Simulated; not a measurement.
# CH₆GeNO radical: a spread of methods and bases, part 2 of 2

Gaussian basis; the settings change from run to run. The steps go on from the part before.

### 9 B2PLYP/def2-TZVPD

This run has finite nuclei.

File in.yaml:

```yaml
crystal:
  periodic: [false, false, false]
  atoms:
    - {symbol: C, position_ang: [-1.542648, -0.125613, -0.974528]}
    - {symbol: O, position_ang: [-0.181024, 0.126775, -0.731652]}
    - {symbol: Ge, position_ang: [0.655961, -0.635566, 0.647277]}
    - {symbol: N, position_ang: [2.036212, 0.555524, 0.895540]}
    - {symbol: H, position_ang: [-1.683766, -0.396630, -2.025189]}
    - {symbol: H, position_ang: [-1.947645, -0.940735, -0.360782]}
    - {symbol: H, position_ang: [-2.132303, 0.774120, -0.766681]}
    - {symbol: H, position_ang: [-0.309385, -0.574357, 1.888014]}
    - {symbol: H, position_ang: [2.833714, 0.199814, 1.404953]}
    - {symbol: H, position_ang: [2.353983, 0.965567, 0.025850]}
basis:
  gaussian: {orbitals: def2-TZVPD, nuclear_model: gaussian}
magnetization: {spin_polarized: true, initial_magnetization: 1}
hamiltonian: {xc: {name: B2PLYP}}
output: {forces: true}
```

Started as:

```console
dft run in.yaml --threads 2 --pin off --events-out ev --progress --plain --max-ram 32768MiB --backend cpu
```

Standard output:

```text
Functional definition: B2PLYP
  name "B2PLYP"
  cite "Grimme, J. Chem. Phys. 124, 034108 (2006) doi:10.1063/1.2148954"
  cite "Becke, Phys. Rev. A 38, 3098 (1988) doi:10.1103/PhysRevA.38.3098"
  cite "Lee, Yang & Parr, Phys. Rev. B 37, 785 (1988) doi:10.1103/PhysRevB.37.785"
  parameter a = 0.53
  parameter c = 0.27
  exchange = (1 - a)*b88_x + a*exact_x
  correlation = (1 - c)*lyp_c + c*(mp2_os + mp2_ss)
1526 factors; integrals over basis functions are off by at most 8.0e-4 eV
mean field evaluation 1: about -61161.9727 eV, gradient 4.6e1 eV
mean field evaluation 2: about -61162.0277 eV, gradient 4.6e1 eV
mean field evaluation 4: about -61169.9316 eV, gradient 5.8e0 eV
mean field evaluation 8: about -61170.0716 eV, gradient 7.9e-1 eV
mean field evaluation 16: about -61170.0754 eV, gradient 2.0e-3 eV
mean field -61170.07541778 eV, -2247.9588090371 hartree, gradient 7.2e-6 eV, S^2 0.757619; 0 other end points of the search recorded, 0 dependent functions left out
12 core orbitals not correlated: weight in the atoms' cores, before any rotation towards them, 1.000 or more for the frozen orbitals, at most 0.000 for the correlated occupied ones
reference -61170.07559808 eV, -2247.9588156629 hartree; 18, 17 occupied and 192, 193 virtual orbitals, 1526 factors
second order -28.45020014 eV of doubles, -0.00000000 eV of singles
the calculation of the forces begins
Total energy: -61177.75715212 eV, -2248.2411075671 hartree
Atom 0 at    -1.542648    -0.125613    -0.974528 Å, force    -0.521700    -0.073577    -0.134651 eV/Å
Atom 1 at    -0.181024     0.126775    -0.731652 Å, force     0.301874     0.121085    -0.028385 eV/Å
Atom 2 at     0.655961    -0.635566     0.647277 Å, force    -0.067092    -0.160815     0.165162 eV/Å
Atom 3 at     2.036212     0.555524     0.895540 Å, force     0.052639     0.066447     0.024643 eV/Å
Atom 4 at    -1.683766    -0.396630    -2.025189 Å, force     0.014541     0.021179     0.078447 eV/Å
Atom 5 at    -1.947645    -0.940735    -0.360782 Å, force     0.037200     0.056516    -0.040149 eV/Å
Atom 6 at    -2.132303     0.774120    -0.766681 Å, force     0.050120    -0.062625    -0.015430 eV/Å
Atom 7 at    -0.309385    -0.574357     1.888014 Å, force     0.033338    -0.008097    -0.040658 eV/Å
Atom 8 at     2.833714     0.199814     1.404953 Å, force     0.058353    -0.000076     0.029419 eV/Å
Atom 9 at     2.353983     0.965567     0.025850 Å, force     0.040728     0.039963    -0.038398 eV/Å
Dipole moment:     0.079828    -0.168507     0.030946 e Å
```

Wall time 39 s (2 threads of AMD EPYC 7R13, shared host); peak memory 1.2 GiB.

Largest force 0.544 eV/Å, dipole 0.91 D, ⟨S²⟩ 0.758.

### 10 wB97X/def2-TZVPD

Set apart from the defaults: a point charge of 0.50 e beside it.

Edit in.yaml of step 9 so:

```diff
@@ -14,5 +14,5 @@
 basis:
-  gaussian: {orbitals: def2-TZVPD, nuclear_model: gaussian}
+  gaussian: {orbitals: def2-TZVPD, point_charges: [{charge: 0.50, position_ang: [7.139, 0.937, 0.461]}]}
 magnetization: {spin_polarized: true, initial_magnetization: 1}
-hamiltonian: {xc: {name: B2PLYP}}
+hamiltonian: {xc: {name: wB97X}}
 output: {forces: true}
```

Launched as before.

Standard output:

```text
Functional definition: wB97X
  name "wB97X"
  cite "Chai & Head-Gordon, J. Chem. Phys. 128, 084106 (2008) doi:10.1063/1.2834918"
  cite "Becke, J. Chem. Phys. 107, 8554 (1997) doi:10.1063/1.475007"
  parameter omega = 0.3/bohr
  parameter cx = 0.157706
  parameter cx1 = 0.726479
  parameter cx2 = 1.04760
  parameter cx3 = -5.70635
  parameter cx4 = 13.2794
  parameter css1 = -4.33879
  parameter css2 = 18.2308
  parameter css3 = -31.7430
  parameter css4 = 17.2901
  parameter cos1 = 2.37031
  parameter cos2 = -11.3995
  parameter cos3 = 6.58405
  parameter cos4 = -3.78132
  # The coefficients of nought are those of the uniform gas.
  exchange = spin_sum(e_x_unif_sr(omega)*poly(b97_u_x, 1 - cx, cx1, cx2, cx3, cx4)) + cx*exact_x_sr(omega)
      + exact_x_lr(omega)
  correlation = spin_sum(e_c_pw_same_spin*poly(b97_u_same, 1, css1, css2, css3, css4))
      + integral(e_c_pw_opposite_spin*poly(b97_u_opposite, 1, cos1, cos2, cos3, cos4))
1257 factors; their error is unknown
425 factors; integrals over basis functions are off by at most 8.8e-6 eV
mean field evaluation 1: about -61183.1701 eV, gradient 4.8e1 eV
mean field evaluation 2: about -61179.7724 eV, gradient 5.8e1 eV
mean field evaluation 4: about -61191.3222 eV, gradient 3.0e0 eV
mean field evaluation 8: about -61191.3609 eV, gradient 9.5e-2 eV
mean field evaluation 16: about -61191.4916 eV, gradient 6.4e-4 eV
mean field -61191.49162396 eV, -2248.7458400980 hartree, gradient 5.9e-5 eV, S^2 0.755315; 0 other end points of the search recorded, 0 dependent functions left out
the calculation of the forces begins
reference -61191.49158905 eV, -2248.7458388147 hartree; 30, 29 occupied and 192, 193 virtual orbitals, 1257 factors
Total energy: -61191.49158905 eV, -2248.7458388147 hartree
Atom 0 at    -1.542648    -0.125613    -0.974528 Å, force    -0.325618    -0.016743    -0.117130 eV/Å
Atom 1 at    -0.181024     0.126775    -0.731652 Å, force     0.284587    -0.035922     0.147212 eV/Å
Atom 2 at     0.655961    -0.635566     0.647277 Å, force    -0.238372     0.025066     0.012236 eV/Å
Atom 3 at     2.036212     0.555524     0.895540 Å, force     0.223163     0.014860    -0.047700 eV/Å
Atom 4 at    -1.683766    -0.396630    -2.025189 Å, force     0.012509     0.012756     0.058518 eV/Å
Atom 5 at    -1.947645    -0.940735    -0.360782 Å, force     0.036955     0.024575    -0.007557 eV/Å
Atom 6 at    -2.132303     0.774120    -0.766681 Å, force     0.047814    -0.044290    -0.010848 eV/Å
Atom 7 at    -0.309385    -0.574357     1.888014 Å, force     0.062767    -0.027139    -0.074142 eV/Å
Atom 8 at     2.833714     0.199814     1.404953 Å, force    -0.066350     0.010363     0.021448 eV/Å
Atom 9 at     2.353983     0.965567     0.025850 Å, force    -0.051532     0.028925     0.022241 eV/Å
Dipole moment:    -0.041144    -0.194915     0.028866 e Å
```

Wall time 21 s (2 threads of AMD EPYC 7R13, shared host); peak memory 1.1 GiB.

Largest force 0.346 eV/Å, dipole 0.97 D, ⟨S²⟩ 0.755.

### 11 All runs side by side

| level | charge | multiplicity | geometry | functions | energy (eV) | time |
| --- | --- | --- | --- | --- | --- | --- |
| RPBE/def2-mTZVPP | 0 | 2 | relaxed | 133 | -61189.473 | 3.7 s |
| CAM-B3LYP/6-31G | 0 | 2 | shaken | 68 | -61173.976 | 3.2 s |
| r2SCAN0/def2-mTZVP | 0 | 2 | relaxed | 116 | -61187.078 | 4.5 s |
| HSE06/def2-mTZVPP | 1 | 1 | relaxed | 133 | -61171.073 | 9 s |
| revPBE/cc-pVTZ | 0 | 2 | relaxed | 217 | -61187.047 | 6.5 s |
| B97M-V/aug-cc-pVTZ | 0 | 2 | relaxed | 335 | -61181.183 | 21 s |
| SVWN5/def2-SVP | 1 | 1 | relaxed | 104 | -61048.362 | 0.85 s |
| B2PLYP/def2-TZVPD | 0 | 2 | relaxed | 222 | -61177.757 | 39 s |
| wB97X/def2-TZVPD | 0 | 2 | relaxed, point charge | 222 | -61191.492 | 21 s |

### 12 Outcome

The summary covers parts 1 to 2.

```
                                         quantity                    value
                                             runs                        9
                                         quickest   SVWN5/def2-SVP, 0.85 s
                                          slowest  B2PLYP/def2-TZVPD, 39 s
spread of total energies, same state and geometry                  11.7 eV
                  dipole, same state and geometry           0.73 to 0.91 D
```

What this shows: B2PLYP/def2-TZVPD took 46 times as long as SVWN5/def2-SVP. The jobs differ in tasks and options as well as level. The totals spread over 12 eV; they can't be compared across methods or bases. At the PBE0-D4/def2-TZVP geometry and in the same state, runs without warnings or point charges leave forces up to 1.12 eV/Å (RPBE/def2-mTZVPP), against 25.3 eV/Å where the atoms were moved. At that geometry and state the dipole changes by 24 % between the lowest and highest value.
